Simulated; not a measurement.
# C11H14: one molecule under many settings

Aim: run C11H14 under a spread of inputs, and see what each costs and gives.

Method: the settings change from run to run; program: unnamed code, Gaussian basis.

## Step 1: The molecule

An earlier PBE0-D4 in a triple-zeta def2 set relaxation fixed the geometry.

SMILES `CC1(C)CCc2ccccc21`, 25 atoms, charge 0, spin multiplicity 1.

Atoms are counted from 1 here; the program's logs count them from 0.

Bond lengths: C1–C2 1.521 Å, C1–H12 1.093 Å, C1–H13 1.094 Å, C1–H14 1.093 Å, C2–C3 1.531 Å, C2–C4 1.544 Å, C2–C11 1.514 Å, C3–H15 1.093 Å, C3–H16 1.094 Å, C3–H17 1.093 Å, C4–C5 1.533 Å, C4–H18 1.094 Å, C4–H19 1.093 Å, C5–C6 1.502 Å, C5–H20 1.092 Å, C5–H21 1.097 Å, C6–C7 1.384 Å, C6–C11 1.392 Å and more. Angles: C2–C1–H12 111.0°, C2–C1–H13 110.6°, C2–C1–H14 111.4°, H12–C1–H13 108.2°, H12–C1–H14 108.0°, H13–C1–H14 107.4°, C1–C2–C3 109.8°, C1–C2–C4 112.1°, C1–C2–C11 113.4°, C3–C2–C4 110.6°, C3–C2–C11 109.3°, C4–C2–C11 101.3°, C2–C3–H15 110.8°, C2–C3–H16 110.6°, C2–C3–H17 111.3°, H15–C3–H16 108.2°, H15–C3–H17 107.6°, H16–C3–H17 108.3° and more.

## Step 2: PBE-QIDH/cc-pVDZ

This run has multiplicity 3, atoms shaken by 0.08 Å.

in.yaml reads:

```yaml
crystal:
  periodic: [false, false, false]
  atoms:
    - {symbol: C, position_ang: [-1.239566, 0.100716, 2.092707]}
    - {symbol: C, position_ang: [0.106662, 0.019399, 1.191467]}
    - {symbol: C, position_ang: [1.188476, -0.603761, 1.712904]}
    - {symbol: C, position_ang: [0.505490, 1.468779, 0.974171]}
    - {symbol: C, position_ang: [1.166908, 1.672451, -0.338950]}
    - {symbol: C, position_ang: [0.297592, 0.446990, -1.083131]}
    - {symbol: C, position_ang: [0.105996, 0.322294, -2.584960]}
    - {symbol: C, position_ang: [-0.507639, -0.657516, -2.826244]}
    - {symbol: C, position_ang: [-1.197967, -1.602685, -2.067415]}
    - {symbol: C, position_ang: [-0.902082, -1.338301, -0.724868]}
    - {symbol: C, position_ang: [-0.292908, -0.297039, -0.253210]}
    - {symbol: H, position_ang: [-2.147548, 0.471592, 1.895560]}
    - {symbol: H, position_ang: [-0.830247, 0.370274, 2.949316]}
    - {symbol: H, position_ang: [-1.387888, -1.031598, 2.203003]}
    - {symbol: H, position_ang: [1.033316, -1.805745, 1.646249]}
    - {symbol: H, position_ang: [1.409486, -0.426799, 2.821735]}
    - {symbol: H, position_ang: [2.068262, -0.728216, 1.159170]}
    - {symbol: H, position_ang: [-0.411076, 2.114625, 1.025480]}
    - {symbol: H, position_ang: [1.243451, 1.880325, 1.764725]}
    - {symbol: H, position_ang: [1.191390, 2.593239, -0.803009]}
    - {symbol: H, position_ang: [2.033338, 1.394411, -0.451957]}
    - {symbol: H, position_ang: [0.593208, 1.059411, -3.210066]}
    - {symbol: H, position_ang: [-0.748875, -1.006880, -4.060459]}
    - {symbol: H, position_ang: [-1.755567, -2.255376, -2.341166]}
    - {symbol: H, position_ang: [-1.503844, -2.008454, -0.151473]}
basis:
  gaussian: {orbitals: cc-pVDZ}
magnetization: {spin_polarized: true, initial_magnetization: 2}
hamiltonian: {xc: {name: PBE-QIDH}}
output: {forces: true}
```

On the command line:

```sh
> dft run in.yaml --threads 4 --pin off --events-out ev --progress --plain --max-ram 66560MiB --backend cpu
```

Standard output, cut to the lines that bear on the results:

```text
Functional definition: PBE-QIDH
  name "PBE-QIDH"
  cite "Brémond, Sancho-García, Pérez-Jiménez & Adamo, J. Chem. Phys. 141, 031101 (2014) doi:10.1063/1.4890314"
  cite "Perdew, Burke & Ernzerhof, Phys. Rev. Lett. 77, 3865 (1996) doi:10.1103/PhysRevLett.77.3865"
[...]
2051 factors; integrals over basis functions are off by at most 1.4e-3 eV
[...]
mean field -11590.78712733 eV, -425.9535704115 hartree, gradient 8.6e-6 eV, S^2 2.084330; 0 other end points of the search recorded, 0 dependent functions left out
11 core orbitals not correlated: weight in the atoms' cores, before any rotation towards them, 1.000 or more for the frozen orbitals, at most 0.000 for the correlated occupied ones
reference -11590.78714135 eV, -425.9535709270 hartree; 30, 28 occupied and 183, 185 virtual orbitals, 2051 factors
second order -44.40688050 eV of doubles, -0.00000000 eV of singles
[...]
Total energy: -11605.58943485 eV, -426.4975451797 hartree
Atom 0 at    -1.239566     0.100716     2.092707 Å, force     4.691197    -7.251056    -2.730271 eV/Å
Atom 1 at     0.106662     0.019399     1.191467 Å, force    -7.520105     5.981197    -3.267389 eV/Å
Atom 2 at     1.188476    -0.603761     1.712904 Å, force     2.886048    -8.391556     4.878886 eV/Å
Atom 3 at     0.505490     1.468779     0.974171 Å, force     0.917358     3.559981     2.105336 eV/Å
[...]
Atom 9 at    -0.902082    -1.338301    -0.724868 Å, force    -3.707371    -4.775005     3.683117 eV/Å
Atom 10 at    -0.292908    -0.297039    -0.253210 Å, force    -0.348266    -2.650841     6.888864 eV/Å
Atom 11 at    -2.147548     0.471592     1.895560 Å, force    -3.249720     2.325350    -1.831893 eV/Å
Atom 12 at    -0.830247     0.370274     2.949316 Å, force     1.342222     1.794322     4.937552 eV/Å
Atom 13 at    -1.387888    -1.031598     2.203003 Å, force    -0.370161     1.212406     0.322806 eV/Å
Atom 14 at     1.033316    -1.805745     1.646249 Å, force    -0.286683     2.097398     0.788193 eV/Å
Atom 15 at     1.409486    -0.426799     2.821735 Å, force    -0.198960     0.091923    -1.520039 eV/Å
Atom 16 at     2.068262    -0.728216     1.159170 Å, force     1.833907     1.321217    -1.267702 eV/Å
Atom 17 at    -0.411076     2.114625     1.025480 Å, force     0.714246    -0.313756    -0.087553 eV/Å
Atom 18 at     1.243451     1.880325     1.764725 Å, force    -1.335408    -0.761475    -0.510617 eV/Å
Atom 19 at     1.191390     2.593239    -0.803009 Å, force    -1.078742     2.613366    -1.085441 eV/Å
Atom 20 at     2.033338     1.394411    -0.451957 Å, force    10.358577    -3.600658    -0.300408 eV/Å
Atom 21 at     0.593208     1.059411    -3.210066 Å, force    -0.121235    -0.197681    -0.348861 eV/Å
Atom 22 at    -0.748875    -1.006880    -4.060459 Å, force     0.988259     1.527207     3.098834 eV/Å
Atom 23 at    -1.755567    -2.255376    -2.341166 Å, force    -7.162532    -8.369909    -3.929984 eV/Å
Atom 24 at    -1.503844    -2.008454    -0.151473 Å, force     0.016510    -0.477634     1.723822 eV/Å
Dipole moment:     0.068336     0.049675     0.057898 e Å
```

Run time: 49 s. Hardware: 4 threads of AMD EPYC 7R13, shared host.

Largest force 20.117 eV/Å, dipole 0.49 D, ⟨S²⟩ 2.084.

## Step 3: SPW92/def2-mTZVP

Set apart from the defaults: charge -1, multiplicity 2, restricted open-shell orbitals, high accuracy.

in.yaml reads:

```yaml
crystal:
  periodic: [false, false, false]
  atoms:
    - {symbol: C, position_ang: [-1.145374, -0.024054, 2.105524]}
    - {symbol: C, position_ang: [0.044959, 0.087357, 1.165551]}
    - {symbol: C, position_ang: [1.197477, -0.778332, 1.681658]}
    - {symbol: C, position_ang: [0.503714, 1.549706, 0.980141]}
    - {symbol: C, position_ang: [1.083101, 1.633341, -0.436198]}
    - {symbol: C, position_ang: [0.325980, 0.561481, -1.166166]}
    - {symbol: C, position_ang: [0.190098, 0.359765, -2.529105]}
    - {symbol: C, position_ang: [-0.559045, -0.719072, -2.981903]}
    - {symbol: C, position_ang: [-1.159242, -1.586263, -2.078607]}
    - {symbol: C, position_ang: [-1.017663, -1.385383, -0.711127]}
    - {symbol: C, position_ang: [-0.275969, -0.306960, -0.260232]}
    - {symbol: H, position_ang: [-1.996632, 0.548622, 1.730003]}
    - {symbol: H, position_ang: [-0.888147, 0.356634, 3.098089]}
    - {symbol: H, position_ang: [-1.462799, -1.063420, 2.225225]}
    - {symbol: H, position_ang: [0.911301, -1.832849, 1.701360]}
    - {symbol: H, position_ang: [1.477178, -0.481825, 2.696768]}
    - {symbol: H, position_ang: [2.079373, -0.686609, 1.042926]}
    - {symbol: H, position_ang: [-0.371717, 2.203053, 1.046912]}
    - {symbol: H, position_ang: [1.207418, 1.862314, 1.755233]}
    - {symbol: H, position_ang: [0.965275, 2.622349, -0.884869]}
    - {symbol: H, position_ang: [2.156669, 1.410288, -0.442620]}
    - {symbol: H, position_ang: [0.654040, 1.038238, -3.237687]}
    - {symbol: H, position_ang: [-0.681627, -0.881868, -4.046772]}
    - {symbol: H, position_ang: [-1.745946, -2.421814, -2.443475]}
    - {symbol: H, position_ang: [-1.492422, -2.064694, -0.010639]}
basis:
  gaussian: {orbitals: def2-mTZVP}
total_charge: -1
magnetization: {spin_polarized: false, initial_magnetization: 1}
hamiltonian: {xc: {name: SPW92}}
accuracy: high
```

Same command.

Standard output, cut to the lines that bear on the results:

```text
Functional definition: SPW92
  name "SPW92"
  cite "Dirac, Proc. Camb. Phil. Soc. 26, 376 (1930) doi:10.1017/S0305004100016108"
  cite "Slater, Phys. Rev. 81, 385 (1951) doi:10.1103/PhysRev.81.385"
  cite "Perdew & Wang, Phys. Rev. B 45, 13244 (1992) doi:10.1103/PhysRevB.45.13244"
[...]
5538 factors; integrals over basis functions are off by at most 1.7e-8 eV
[...]
mean field -11529.61694806 eV, -423.7056077860 hartree, gradient 4.7e-8 eV, S^2 0.750000; 12 other end points of the search recorded, 0 dependent functions left out
reference -11529.61695330 eV, -423.7056079788 hartree; 41, 40 occupied and 210, 211 virtual orbitals, 5538 factors
Total energy: -11529.61695330 eV, -423.7056079788 hartree
```

Wall time 33 s (4 threads of AMD EPYC 7R13, shared host); peak memory 2.4 GiB.

## Step 4: CAM-B3LYP/6-31++G**

Set apart from the defaults: density fitting with def2-universal-jkfit, D3(BJ) dispersion.

Edit in.yaml of step 3 so:

```diff
@@ -29,6 +29,3 @@
 basis:
-  gaussian: {orbitals: def2-mTZVP}
-total_charge: -1
-magnetization: {spin_polarized: false, initial_magnetization: 1}
-hamiltonian: {xc: {name: SPW92}}
-accuracy: high
+  gaussian: {orbitals: "6-31++G**", fitting: {mean_field: def2-universal-jkfit}}
+hamiltonian: {xc: {name: CAM-B3LYP}, dispersion: d3bj}
```

On the command line:

```sh
> dft run in.yaml --threads 4 --pin off --events-out ev --progress --plain --max-ram 66560MiB --backend cuda --devices 0, --max-vram 37GiB
```

Standard output, cut to the lines that bear on the results:

```text
Functional definition: CAM-B3LYP
  name "CAM-B3LYP"
  cite "Yanai, Tew & Handy, Chem. Phys. Lett. 393, 51 (2004) doi:10.1016/j.cplett.2004.06.011"
  cite "Iikura, Tsuneda, Yanai & Hirao, J. Chem. Phys. 115, 3540 (2001) doi:10.1063/1.1383587"
  cite "Becke, Phys. Rev. A 38, 3098 (1988) doi:10.1103/PhysRevA.38.3098"
  cite "Lee, Yang & Parr, Phys. Rev. B 37, 785 (1988) doi:10.1103/PhysRevB.37.785"
  cite "Vosko, Wilk & Nusair, Can. J. Phys. 58, 1200 (1980) doi:10.1139/p80-159"
[...]
  # Exact exchange under (alpha + beta erf(omega r))/r, Becke's under what is left of 1/r.
[...]
1077 factors; integrals over basis functions are off by at most 2.0e-1 eV
1077 factors; integrals over basis functions are off by at most 3.4e-5 eV
[...]
mean field -11629.83139591 eV, -427.3884208167 hartree, gradient 5.8e-5 eV, S^2 0.000000; 0 other end points of the search recorded, 0 dependent functions left out
reference -11629.83162659 eV, -427.3884292943 hartree; 40, 40 occupied and 253, 253 virtual orbitals, 1077 factors
Total energy: -11630.45757530 eV, -427.4114324849 hartree
```

Wall time 3.5 s (1 × H100 (card shared with other runs) with 4 threads of AMD EPYC 7R13, shared host).

## Step 5: CAM-B3LYP/cc-pVDZ

Options: charge -1, multiplicity 2, restricted open-shell orbitals.

Edit in.yaml of step 4 so:

```diff
@@ -29,3 +29,6 @@
 basis:
-  gaussian: {orbitals: "6-31++G**", fitting: {mean_field: def2-universal-jkfit}}
-hamiltonian: {xc: {name: CAM-B3LYP}, dispersion: d3bj}
+  gaussian: {orbitals: cc-pVDZ}
+total_charge: -1
+magnetization: {spin_polarized: false, initial_magnetization: 1}
+hamiltonian: {xc: {name: CAM-B3LYP}}
+output: {forces: true}
```

On the command line:

```sh
> dft run in.yaml --threads 4 --pin off --events-out ev --progress --plain --max-ram 66560MiB --backend cpu
```

Standard output, cut to the lines that bear on the results:

```text
Functional definition: CAM-B3LYP
  name "CAM-B3LYP"
  cite "Yanai, Tew & Handy, Chem. Phys. Lett. 393, 51 (2004) doi:10.1016/j.cplett.2004.06.011"
  cite "Iikura, Tsuneda, Yanai & Hirao, J. Chem. Phys. 115, 3540 (2001) doi:10.1063/1.1383587"
  cite "Becke, Phys. Rev. A 38, 3098 (1988) doi:10.1103/PhysRevA.38.3098"
  cite "Lee, Yang & Parr, Phys. Rev. B 37, 785 (1988) doi:10.1103/PhysRevB.37.785"
  cite "Vosko, Wilk & Nusair, Can. J. Phys. 58, 1200 (1980) doi:10.1139/p80-159"
[...]
  # Exact exchange under (alpha + beta erf(omega r))/r, Becke's under what is left of 1/r.
[...]
2051 factors; integrals over basis functions are off by at most 1.1e-3 eV
786 factors; integrals over basis functions are off by at most 6.9e-6 eV
[...]
mean field -11627.49366542 eV, -427.3025108059 hartree, gradient 6.4e-6 eV, S^2 0.750000; 6 other end points of the search recorded, 0 dependent functions left out
[...]
Atom 15 at     1.477178    -0.481825     2.696768 Å, force     0.163607     0.042417     0.407103 eV/Å
Atom 16 at     2.079373    -0.686609     1.042926 Å, force     0.188119     0.057967    -0.184699 eV/Å
Atom 17 at    -0.371717     2.203053     1.046912 Å, force    -0.228464     0.173344     0.029872 eV/Å
Atom 18 at     1.207418     1.862314     1.755233 Å, force     0.320054     0.142468     0.358579 eV/Å
Atom 19 at     0.965275     2.622349    -0.884869 Å, force    -0.032214     0.474235    -0.158903 eV/Å
Atom 20 at     2.156669     1.410288    -0.442620 Å, force     0.595756     0.061232     0.051927 eV/Å
Atom 21 at     0.654040     1.038238    -3.237687 Å, force     0.155426     0.239860    -0.223038 eV/Å
Atom 22 at    -0.681627    -0.881868    -4.046772 Å, force    -0.068805    -0.102803    -0.424839 eV/Å
Atom 23 at    -1.745946    -2.421814    -2.443475 Å, force    -0.218062    -0.317455    -0.186664 eV/Å
Atom 24 at    -1.492422    -2.064694    -0.010639 Å, force    -0.150802    -0.209165     0.248037 eV/Å
Dipole moment:     0.195460     0.273736     0.914013 e Å
```

Wall time 28 s (4 threads of AMD EPYC 7R13, shared host).

Largest force 2.610 eV/Å.

## Step 6: LC-wPBE/aug-pcseg-2

This run has charge -1, multiplicity 2, atoms shaken by 0.15 Å, density fitting with def2-universal-jkfit.

in.yaml reads:

```yaml
crystal:
  periodic: [false, false, false]
  atoms:
    - {symbol: C, position_ang: [-1.358689, 0.035506, 2.117521]}
    - {symbol: C, position_ang: [0.473974, 0.109433, 1.153656]}
    - {symbol: C, position_ang: [1.383075, -0.226523, 1.715099]}
    - {symbol: C, position_ang: [0.434687, 1.774698, 0.974580]}
    - {symbol: C, position_ang: [1.024139, 1.652262, -0.660492]}
    - {symbol: C, position_ang: [0.359462, 0.596319, -1.187684]}
    - {symbol: C, position_ang: [-0.092561, 0.190121, -2.404336]}
    - {symbol: C, position_ang: [-0.487947, -0.819913, -2.923818]}
    - {symbol: C, position_ang: [-1.223560, -1.345701, -2.005358]}
    - {symbol: C, position_ang: [-1.059259, -1.402107, -0.516365]}
    - {symbol: C, position_ang: [-0.016073, -0.182121, -0.048981]}
    - {symbol: H, position_ang: [-2.202212, 0.457266, 1.735798]}
    - {symbol: H, position_ang: [-0.776773, 0.170617, 3.075739]}
    - {symbol: H, position_ang: [-1.615357, -0.866624, 2.199561]}
    - {symbol: H, position_ang: [0.859156, -1.906405, 1.750859]}
    - {symbol: H, position_ang: [1.542996, -0.659642, 2.393795]}
    - {symbol: H, position_ang: [2.083272, -0.561707, 1.051804]}
    - {symbol: H, position_ang: [-0.524920, 2.227079, 0.937634]}
    - {symbol: H, position_ang: [1.029271, 1.825814, 1.859178]}
    - {symbol: H, position_ang: [0.998812, 2.574546, -0.784488]}
    - {symbol: H, position_ang: [2.126578, 1.293715, -0.475492]}
    - {symbol: H, position_ang: [0.568370, 1.248692, -3.082574]}
    - {symbol: H, position_ang: [-0.624584, -0.677891, -3.986311]}
    - {symbol: H, position_ang: [-1.741244, -2.370639, -2.652565]}
    - {symbol: H, position_ang: [-1.336380, -2.450658, 0.049267]}
basis:
  gaussian: {orbitals: aug-pcseg-2, fitting: {mean_field: def2-universal-jkfit}}
total_charge: -1
magnetization: {spin_polarized: true, initial_magnetization: 1}
hamiltonian: {xc: {name: LC-wPBE}}
output: {forces: true}
```

On the command line:

```sh
> dft run in.yaml --threads 4 --pin off --events-out ev --progress --plain --max-ram 66560MiB --backend cuda --devices 0, --max-vram 37GiB
```

Standard output, cut to the lines that bear on the results:

```text
Functional definition: LC-wPBE
  name "LC-wPBE"
  cite "Vydrov & Scuseria, J. Chem. Phys. 125, 234109 (2006) doi:10.1063/1.2409292"
  cite "Heyd & Scuseria, J. Chem. Phys. 120, 7274 (2004) doi:10.1063/1.1668634"
  cite "Ernzerhof & Perdew, J. Chem. Phys. 109, 3313 (1998) doi:10.1063/1.476928"
  cite "Perdew, Burke & Ernzerhof, Phys. Rev. Lett. 77, 3865 (1996) doi:10.1103/PhysRevLett.77.3865"
  parent pbe
[...]
1077 factors; integrals over basis functions are off by at most 1.3e0 eV
1077 factors; integrals over basis functions are off by at most 2.2e-3 eV
[...]
mean field -11608.04648789 eV, -426.5878402134 hartree, gradient 2.5e-5 eV, S^2 0.760095; 4 other end points of the search recorded, 9 dependent functions left out
[...]
reference -11608.04648791 eV, -426.5878402141 hartree; 41, 40 occupied and 778, 779 virtual orbitals, 1077 factors
[...]
Atom 15 at     1.542996    -0.659642     2.393795 Å, force     3.801555    -9.033489    18.191747 eV/Å
Atom 16 at     2.083272    -0.561707     1.051804 Å, force     2.507580    -1.033747    -1.785914 eV/Å
Atom 17 at    -0.524920     2.227079     0.937634 Å, force    -0.828739     0.598066     0.069944 eV/Å
Atom 18 at     1.029271     1.825814     1.859178 Å, force     0.717761     1.913634     0.050986 eV/Å
Atom 19 at     0.998812     2.574546    -0.784488 Å, force    -0.226257     8.200517    -3.166963 eV/Å
Atom 20 at     2.126578     1.293715    -0.475492 Å, force    -1.566271     1.202511    -0.482173 eV/Å
Atom 21 at     0.568370     1.248692    -3.082574 Å, force    -2.177067    -3.150800     0.654877 eV/Å
Atom 22 at    -0.624584    -0.677891    -3.986311 Å, force    -0.289645    -1.487326    -0.283236 eV/Å
Atom 23 at    -1.741244    -2.370639    -2.652565 Å, force     0.474656     2.521973     2.915245 eV/Å
Atom 24 at    -1.336380    -2.450658     0.049267 Å, force     0.490785     3.524231    -1.267301 eV/Å
Dipole moment:    -0.375254     0.629410    -1.120307 e Å
```

Wall time 17 s (1 × H100 (card shared with other runs) with 4 threads of AMD EPYC 7R13, shared host); peak host memory 1.8 GiB.

Largest force 29.118 eV/Å, ⟨S²⟩ 0.760.

## Step 7: B3LYP5/6-31G

This run has multiplicity 3, atoms shaken by 0.03 Å.

in.yaml reads:

```yaml
crystal:
  periodic: [false, false, false]
  atoms:
    - {symbol: C, position_ang: [-1.170344, 0.017437, 2.179180]}
    - {symbol: C, position_ang: [0.065094, 0.112514, 1.177875]}
    - {symbol: C, position_ang: [1.232596, -0.757024, 1.695542]}
    - {symbol: C, position_ang: [0.578865, 1.586628, 1.041770]}
    - {symbol: C, position_ang: [1.124311, 1.582822, -0.384409]}
    - {symbol: C, position_ang: [0.323483, 0.527657, -1.173592]}
    - {symbol: C, position_ang: [0.225156, 0.294973, -2.543667]}
    - {symbol: C, position_ang: [-0.531331, -0.765282, -3.014903]}
    - {symbol: C, position_ang: [-1.090190, -1.550308, -2.111627]}
    - {symbol: C, position_ang: [-0.967141, -1.363148, -0.686870]}
    - {symbol: C, position_ang: [-0.301773, -0.358321, -0.299671]}
    - {symbol: H, position_ang: [-1.980939, 0.515182, 1.730241]}
    - {symbol: H, position_ang: [-0.846187, 0.340620, 3.124309]}
    - {symbol: H, position_ang: [-1.436353, -1.031612, 2.165238]}
    - {symbol: H, position_ang: [0.897146, -1.813391, 1.726637]}
    - {symbol: H, position_ang: [1.553345, -0.474531, 2.682677]}
    - {symbol: H, position_ang: [2.037038, -0.682058, 1.065405]}
    - {symbol: H, position_ang: [-0.369872, 2.214396, 1.072285]}
    - {symbol: H, position_ang: [1.237756, 1.814472, 1.794964]}
    - {symbol: H, position_ang: [0.960054, 2.606124, -0.969625]}
    - {symbol: H, position_ang: [2.183392, 1.380108, -0.503900]}
    - {symbol: H, position_ang: [0.672439, 1.022290, -3.218042]}
    - {symbol: H, position_ang: [-0.688470, -0.918431, -4.061400]}
    - {symbol: H, position_ang: [-1.716924, -2.427100, -2.440208]}
    - {symbol: H, position_ang: [-1.489441, -2.070124, -0.030115]}
basis:
  gaussian: {orbitals: 6-31G}
magnetization: {spin_polarized: true, initial_magnetization: 2}
hamiltonian: {xc: {name: B3LYP5}}
output: {forces: true}
```

On the command line:

```sh
> dft run in.yaml --threads 4 --pin off --events-out ev --progress --plain --max-ram 66560MiB --backend cpu
```

Standard output, cut to the lines that bear on the results:

```text
Functional definition: B3LYP5
  name "B3LYP5"
  cite "Stephens, Devlin, Chabalowski & Frisch, J. Phys. Chem. 98, 11623 (1994) doi:10.1021/j100096a001"
  cite "Becke, Phys. Rev. A 38, 3098 (1988) doi:10.1103/PhysRevA.38.3098"
  cite "Lee, Yang & Parr, Phys. Rev. B 37, 785 (1988) doi:10.1103/PhysRevB.37.785"
  cite "Vosko, Wilk & Nusair, Can. J. Phys. 58, 1200 (1980) doi:10.1139/p80-159"
[...]
1845 factors; integrals over basis functions are off by at most 2.1e-4 eV
[...]
mean field -11619.62759376 eV, -427.0134380043 hartree, gradient 5.1e-5 eV, S^2 2.032376; 2 other end points of the search recorded, 0 dependent functions left out
[...]
reference -11619.62786815 eV, -427.0134480879 hartree; 41, 39 occupied and 86, 88 virtual orbitals, 1845 factors
Total energy: -11619.62786815 eV, -427.0134480879 hartree
[...]
Atom 15 at     1.553345    -0.474531     2.682677 Å, force     0.058587     0.261424     0.746384 eV/Å
Atom 16 at     2.037038    -0.682058     1.065405 Å, force     2.321655     0.078587    -1.805311 eV/Å
Atom 17 at    -0.369872     2.214396     1.072285 Å, force     1.316097    -0.175554     0.131587 eV/Å
Atom 18 at     1.237756     1.814472     1.794964 Å, force     1.699011     0.896442     1.838875 eV/Å
Atom 19 at     0.960054     2.606124    -0.969625 Å, force     0.481098    -1.469399     1.219273 eV/Å
Atom 20 at     2.183392     1.380108    -0.503900 Å, force     0.752012     0.016172     0.283008 eV/Å
Atom 21 at     0.672439     1.022290    -3.218042 Å, force    -0.073245    -0.139996    -0.191363 eV/Å
Atom 22 at    -0.688470    -0.918431    -4.061400 Å, force     0.065425    -0.058893    -0.571091 eV/Å
Atom 23 at    -1.716924    -2.427100    -2.440208 Å, force     0.658116     0.928296     0.253578 eV/Å
Atom 24 at    -1.489441    -2.070124    -0.030115 Å, force     0.300048     0.283557    -0.145520 eV/Å
Dipole moment:     0.055421     0.045711     0.054939 e Å
```

It took 7 s on 4 threads of AMD EPYC 7R13, shared host.

Largest force 8.037 eV/Å, dipole 0.43 D, ⟨S²⟩ 2.032.

(Part 1 of 2 ends here.)
